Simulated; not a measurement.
# V(CH2)Cl3 (CH2Cl3V): single points with varied inputs

How do the results and run time of V(CH2)Cl3 (CH2Cl3V) respond when the settings are drawn wide?

Program: an electronic-structure code, Gaussian basis. Level of theory: the settings change from run to run. These are calculated values, not measurements.

## Step 1: The relaxed structure

The structure was relaxed beforehand with PBE0-D4/def2-SVP.

7 atoms, charge 0, spin multiplicity 1.

Atoms are counted from 1 here; the program's logs count them from 0.

Bond lengths: V1–C2 1.742 Å, V1–Cl5 2.124 Å, V1–Cl6 2.124 Å, V1–Cl7 2.158 Å, C2–H3 1.099 Å, C2–H4 1.099 Å. Angles: C2–V1–Cl5 106.4°, C2–V1–Cl6 106.4°, C2–V1–Cl7 104.1°, Cl5–V1–Cl6 118.1°, Cl5–V1–Cl7 110.4°, Cl6–V1–Cl7 110.3°, V1–C2–H3 120.5°, V1–C2–H4 120.5°, H3–C2–H4 118.7°.

## Step 2: r2SCAN0/def2-TZVP

Set apart from the defaults: coordinates scaled by 1.05, D3(BJ) with three-body dispersion.

File in.yaml:

```yaml
crystal:
  periodic: [false, false, false]
  atoms:
    - {symbol: V, position_ang: [0.029858, 0.054499, -0.691661]}
    - {symbol: C, position_ang: [0.024174, 0.036105, 1.137340]}
    - {symbol: H, position_ang: [-0.866495, 0.476787, 1.724264]}
    - {symbol: H, position_ang: [0.859728, -0.505451, 1.720827]}
    - {symbol: Cl, position_ang: [2.167414, -0.061618, -1.316942]}
    - {symbol: Cl, position_ang: [-1.150485, 1.844110, -1.307361]}
    - {symbol: Cl, position_ang: [-1.064193, -1.844422, -1.266477]}
basis:
  gaussian: {orbitals: def2-TZVP}
hamiltonian: {xc: {name: r2SCAN0}, dispersion: d3bjatm}
```

Started as:

```console
> dft run in.yaml --threads 4 --pin off --events-out ev --progress --plain --max-ram 3916MiB
```

The log of the run:

```text
Functional definition: r2SCAN0
  name "r2SCAN0"
  cite "Bursch, Neugebauer, Ehlert & Grimme, J. Chem. Phys. 156, 134105 (2022) doi:10.1063/5.0086040"
  cite "Furness, Kaplan, Ning, Perdew & Sun, J. Phys. Chem. Lett. 11, 8208 (2020) doi:10.1021/acs.jpclett.0c02405"
  cite "Furness, Kaplan, Ning, Perdew & Sun, J. Phys. Chem. Lett. 11, 9248 (2020) doi:10.1021/acs.jpclett.0c03077"
  parent r2scan
  parameter a = 0.25
  parameter k0 = 0.174
  parameter k1 = 0.065
  parameter a1 = 4.9479
  exchange = (1 - a)*r2scan_x(k0 = k0, k1 = k1, a1 = a1) + a*exact_x
  correlation = r2scan_c
1579 factors; their error is unknown
mean field evaluation 1: about -64313.5732 eV, gradient 6.8e1 eV
mean field evaluation 2: about -64024.0805 eV, gradient 4.4e2 eV
mean field evaluation 4: about -64322.6323 eV, gradient 2.3e1 eV
mean field evaluation 8: about -64323.5557 eV, gradient 5.1e-1 eV
mean field evaluation 16: about -64323.7361 eV, gradient 1.1e-3 eV
mean field -64323.73612797 eV, -2363.8537025087 hartree, gradient 5.7e-5 eV, S^2 0.000000; 0 other end points of the search recorded, 0 dependent functions left out
reference -64323.73613785 eV, -2363.8537028716 hartree; 41, 41 occupied and 158, 158 virtual orbitals, 1579 factors
Total energy: -64323.82353511 eV, -2363.8569146617 hartree
```

Wall time 6.5 s (4 threads of Arm Neoverse V2, shared host); peak memory 0.59 GiB.

## Step 3: HSE06/def2-SVPD

This run has multiplicity 3, restricted open-shell orbitals, D3(BJ) dispersion.

File in.yaml:

```yaml
crystal:
  periodic: [false, false, false]
  atoms:
    - {symbol: V, position_ang: [0.028436, 0.051904, -0.658725]}
    - {symbol: C, position_ang: [0.023023, 0.034385, 1.083181]}
    - {symbol: H, position_ang: [-0.825234, 0.454083, 1.642156]}
    - {symbol: H, position_ang: [0.818789, -0.481382, 1.638883]}
    - {symbol: Cl, position_ang: [2.064204, -0.058683, -1.254230]}
    - {symbol: Cl, position_ang: [-1.095700, 1.756296, -1.245106]}
    - {symbol: Cl, position_ang: [-1.013518, -1.756593, -1.206169]}
basis:
  gaussian: {orbitals: def2-SVPD}
magnetization: {spin_polarized: false, initial_magnetization: 2}
hamiltonian: {xc: {name: HSE06}, dispersion: d3bj}
scf: {omitted_lower_state_checks: [starts]}
output: {forces: true}
```

The command is unchanged.

The log of the run:

```text
Functional definition: HSE06
  name "HSE06"
  cite "Heyd, Scuseria & Ernzerhof, J. Chem. Phys. 118, 8207 (2003) doi:10.1063/1.1564060"
  cite "Krukau, Vydrov, Izmaylov & Scuseria, J. Chem. Phys. 125, 224106 (2006) doi:10.1063/1.2404663"
  cite "Heyd & Scuseria, J. Chem. Phys. 120, 7274 (2004) doi:10.1063/1.1668634"
  cite "Ernzerhof & Perdew, J. Chem. Phys. 109, 3313 (1998) doi:10.1063/1.476928"
  cite "Perdew, Burke & Ernzerhof, Phys. Rev. Lett. 77, 3865 (1996) doi:10.1103/PhysRevLett.77.3865"
  parent pbe
  parameter a = 0.25
  parameter omega = 0.11/bohr
  # The whole range is PBE's own exchange, as in plane waves. The composition of these papers is wPBEh.
  exchange = pbe_x - a*pbe_x_sr(omega) + a*exact_x_sr(omega)
  correlation = pbe_c
these checks for a lower state are left out or cut short: starts
1462 factors; integrals over basis functions are off by at most 1.1e-3 eV
138 factors; integrals over basis functions are off by at most 1.6e-6 eV
mean field evaluation 1: about -64285.2377 eV, gradient 4.6e1 eV
mean field evaluation 2: about -64285.3064 eV, gradient 4.6e1 eV
mean field evaluation 4: about -64289.9425 eV, gradient 2.6e1 eV
mean field evaluation 8: about -64291.7301 eV, gradient 6.3e-1 eV
mean field evaluation 16: about -64291.7352 eV, gradient 1.8e-3 eV
mean field -64291.73523773 eV, -2362.6776914831 hartree, gradient 2.7e-5 eV, S^2 2.000000; 0 other end points of the search recorded, 0 dependent functions left out
the calculation of the forces begins
reference -64291.73529364 eV, -2362.6776935379 hartree; 42, 40 occupied and 109, 111 virtual orbitals, 1462 factors
Total energy: -64291.94675350 eV, -2362.6854645444 hartree
Atom 0 at     0.028436     0.051904    -0.658725 Å, force    -0.309254    -0.507226    -4.631323 eV/Å
Atom 1 at     0.023023     0.034385     1.083181 Å, force    -0.145019    -0.267404     4.192679 eV/Å
Atom 2 at    -0.825234     0.454083     1.642156 Å, force     0.109346    -0.031670     0.232085 eV/Å
Atom 3 at     0.818789    -0.481382     1.638883 Å, force    -0.081764     0.076730     0.231807 eV/Å
Atom 4 at     2.064204    -0.058683    -1.254230 Å, force     0.694724     0.176230    -0.145717 eV/Å
Atom 5 at    -1.095700     1.756296    -1.245106 Å, force    -0.194469     0.686900    -0.139911 eV/Å
Atom 6 at    -1.013518    -1.756593    -1.206169 Å, force    -0.073566    -0.133560     0.260381 eV/Å
Dipole moment:     0.004434     0.004119     0.615548 e Å
Checks for a lower state left out: starts
```

Run time: 7.5 s. Hardware: 4 threads of Arm Neoverse V2, shared host; peak memory 0.61 GiB.

Largest force 4.669 eV/Å, dipole 2.96 D.

## Step 4: revPBE/aug-cc-pVDZ

Set apart from the defaults: coordinates scaled by 1.05, finite nuclei, D4 dispersion, the search for lower states set to full.

File in.yaml:

```yaml
crystal:
  periodic: [false, false, false]
  atoms:
    - {symbol: V, position_ang: [0.029858, 0.054499, -0.691661]}
    - {symbol: C, position_ang: [0.024174, 0.036105, 1.137340]}
    - {symbol: H, position_ang: [-0.866495, 0.476787, 1.724264]}
    - {symbol: H, position_ang: [0.859728, -0.505451, 1.720827]}
    - {symbol: Cl, position_ang: [2.167414, -0.061618, -1.316942]}
    - {symbol: Cl, position_ang: [-1.150485, 1.844110, -1.307361]}
    - {symbol: Cl, position_ang: [-1.064193, -1.844422, -1.266477]}
basis:
  gaussian: {orbitals: aug-cc-pVDZ, nuclear_model: gaussian}
hamiltonian: {xc: {name: revPBE}, dispersion: d4}
scf: {lower_state_search: full}
output: {forces: true}
```

Same command.

The log of the run:

```text
Functional definition: revPBE
  name "revPBE"
  cite "Zhang & Yang, Phys. Rev. Lett. 80, 890 (1998) doi:10.1103/PhysRevLett.80.890"
  cite "Perdew, Burke & Ernzerhof, Phys. Rev. Lett. 77, 3865 (1996) doi:10.1103/PhysRevLett.77.3865"
  parameter kappa = 1.245
  parameter beta = 0.06672455060314922
  exchange = pbe_x(kappa = kappa, mu = beta*pi^2/3)
  correlation = pbe_c(beta = beta)
1879 factors; their error is unknown
mean field evaluation 1: about -64297.1600 eV, gradient 1.0e2 eV
mean field evaluation 2: about -64073.0853 eV, gradient 2.2e2 eV
mean field evaluation 4: about -64116.2496 eV, gradient 3.7e2 eV
mean field evaluation 8: about -64320.1719 eV, gradient 4.2e0 eV
mean field evaluation 16: about -64309.0384 eV, gradient 6.1e1 eV
mean field evaluation 32: about -64316.6122 eV, gradient 2.0e1 eV
mean field -64320.21716553 eV, -2363.7243830242 hartree, gradient 2.1e-5 eV, S^2 0.000000; 3 other end points of the search recorded, 0 dependent functions left out
the calculation of the forces begins
reference -64320.21728484 eV, -2363.7243874088 hartree; 41, 41 occupied and 140, 140 virtual orbitals, 1879 factors
Total energy: -64320.74246438 eV, -2363.7436874007 hartree
Atom 0 at     0.029858     0.054499    -0.691661 Å, force     0.008717     0.013428     0.240477 eV/Å
Atom 1 at     0.024174     0.036105     1.137340 Å, force    -0.064336    -0.112454     0.162833 eV/Å
Atom 2 at    -0.866495     0.476787     1.724264 Å, force     1.093590    -0.540519    -0.637158 eV/Å
Atom 3 at     0.859728    -0.505451     1.720827 Å, force    -1.025162     0.665192    -0.632811 eV/Å
Atom 4 at     2.167414    -0.061618    -1.316942 Å, force    -1.068056     0.027929     0.315423 eV/Å
Atom 5 at    -1.150485     1.844110    -1.307361 Å, force     0.563007    -0.908743     0.310372 eV/Å
Atom 6 at    -1.064193    -1.844422    -1.266477 Å, force     0.492240     0.855166     0.240863 eV/Å
Dipole moment:     0.072137     0.121057     0.380682 e Å
```

It took 7 s on 4 threads of Arm Neoverse V2, shared host.

Largest force 1.376 eV/Å, dipole 1.95 D.

## Step 5: PBEsol/def2-mTZVPP

This run has unrestricted orbitals, D4 dispersion.

File in.yaml:

```yaml
crystal:
  periodic: [false, false, false]
  atoms:
    - {symbol: V, position_ang: [0.028436, 0.051904, -0.658725]}
    - {symbol: C, position_ang: [0.023023, 0.034385, 1.083181]}
    - {symbol: H, position_ang: [-0.825234, 0.454083, 1.642156]}
    - {symbol: H, position_ang: [0.818789, -0.481382, 1.638883]}
    - {symbol: Cl, position_ang: [2.064204, -0.058683, -1.254230]}
    - {symbol: Cl, position_ang: [-1.095700, 1.756296, -1.245106]}
    - {symbol: Cl, position_ang: [-1.013518, -1.756593, -1.206169]}
basis:
  gaussian: {orbitals: def2-mTZVPP}
magnetization: {spin_polarized: true, initial_magnetization: 0}
hamiltonian: {xc: {name: PBEsol}, dispersion: d4}
output: {forces: true}
```

Same command.

The log of the run:

```text
Functional definition: PBEsol
  name "PBEsol"
  cite "Perdew et al., Phys. Rev. Lett. 100, 136406 (2008) doi:10.1103/PhysRevLett.100.136406"
  cite "Perdew, Burke & Ernzerhof, Phys. Rev. Lett. 77, 3865 (1996) doi:10.1103/PhysRevLett.77.3865"
  parent pbesol
  exchange = pbesol_x
  correlation = pbesol_c
1444 factors; their error is unknown
mean field evaluation 1: about -64204.7198 eV, gradient 5.7e1 eV
mean field evaluation 2: about -64090.2707 eV, gradient 1.3e2 eV
mean field evaluation 4: about -64218.0273 eV, gradient 2.0e1 eV
mean field evaluation 8: about -64219.8751 eV, gradient 6.7e-1 eV
mean field evaluation 16: about -64219.8668 eV, gradient 2.2e-3 eV
mean field evaluation 32: about -64218.6611 eV, gradient 6.7e0 eV
mean field -64219.86678447 eV, -2360.0365745403 hartree, gradient 1.2e-5 eV, S^2 0.000000; 5 other end points of the search recorded, 0 dependent functions left out
the calculation of the forces begins
reference -64219.86682812 eV, -2360.0365761442 hartree; 41, 41 occupied and 102, 102 virtual orbitals, 1444 factors
Total energy: -64219.95091381 eV, -2360.0396662365 hartree
Atom 0 at     0.028436     0.051904    -0.658725 Å, force    -0.008469    -0.010691    -0.738258 eV/Å
Atom 1 at     0.023023     0.034385     1.083181 Å, force     0.008321     0.010538     0.775994 eV/Å
Atom 2 at    -0.825234     0.454083     1.642156 Å, force    -0.036138     0.014028     0.093695 eV/Å
Atom 3 at     0.818789    -0.481382     1.638883 Å, force     0.030906    -0.024088     0.093895 eV/Å
Atom 4 at     2.064204    -0.058683    -1.254230 Å, force     0.151300    -0.013797    -0.076501 eV/Å
Atom 5 at    -1.095700     1.756296    -1.245106 Å, force    -0.088343     0.123655    -0.075744 eV/Å
Atom 6 at    -1.013518    -1.756593    -1.206169 Å, force    -0.057577    -0.099645    -0.073081 eV/Å
Dipole moment:     0.066911     0.112327     0.307226 e Å
```

Run time: 5.5 s. Hardware: 4 threads of Arm Neoverse V2, shared host.

Largest force 0.776 eV/Å, dipole 1.60 D, ⟨S²⟩ 0.000.

## Step 6: All runs side by side

```tsv
level	charge	multiplicity	geometry	functions	energy (eV)	time
r2SCAN0/def2-TZVP	0	1	scaled	199	-64323.824	6.5 s
HSE06/def2-SVPD	0	3	relaxed	151	-64291.947	7.5 s
revPBE/aug-cc-pVDZ	0	1	scaled	181	-64320.742	7 s
PBEsol/def2-mTZVPP	0	1	relaxed	143	-64219.951	5.5 s
```

## Step 7: Summary of results

| quantity | value |
| --- | --- |
| runs | 4 |
| quickest | PBEsol/def2-mTZVPP, 5.5 s |
| slowest | HSE06/def2-SVPD, 7.5 s |

**Reading.** The runs differ in state or geometry as well as level, so their energies can't be set against each other. The times lie within a factor of two. At the PBE0-D4/def2-SVP geometry and in the same state, runs without warnings or point charges leave forces up to 0.78 eV/Å (PBEsol/def2-mTZVPP), against 1.4 eV/Å where the atoms were moved.
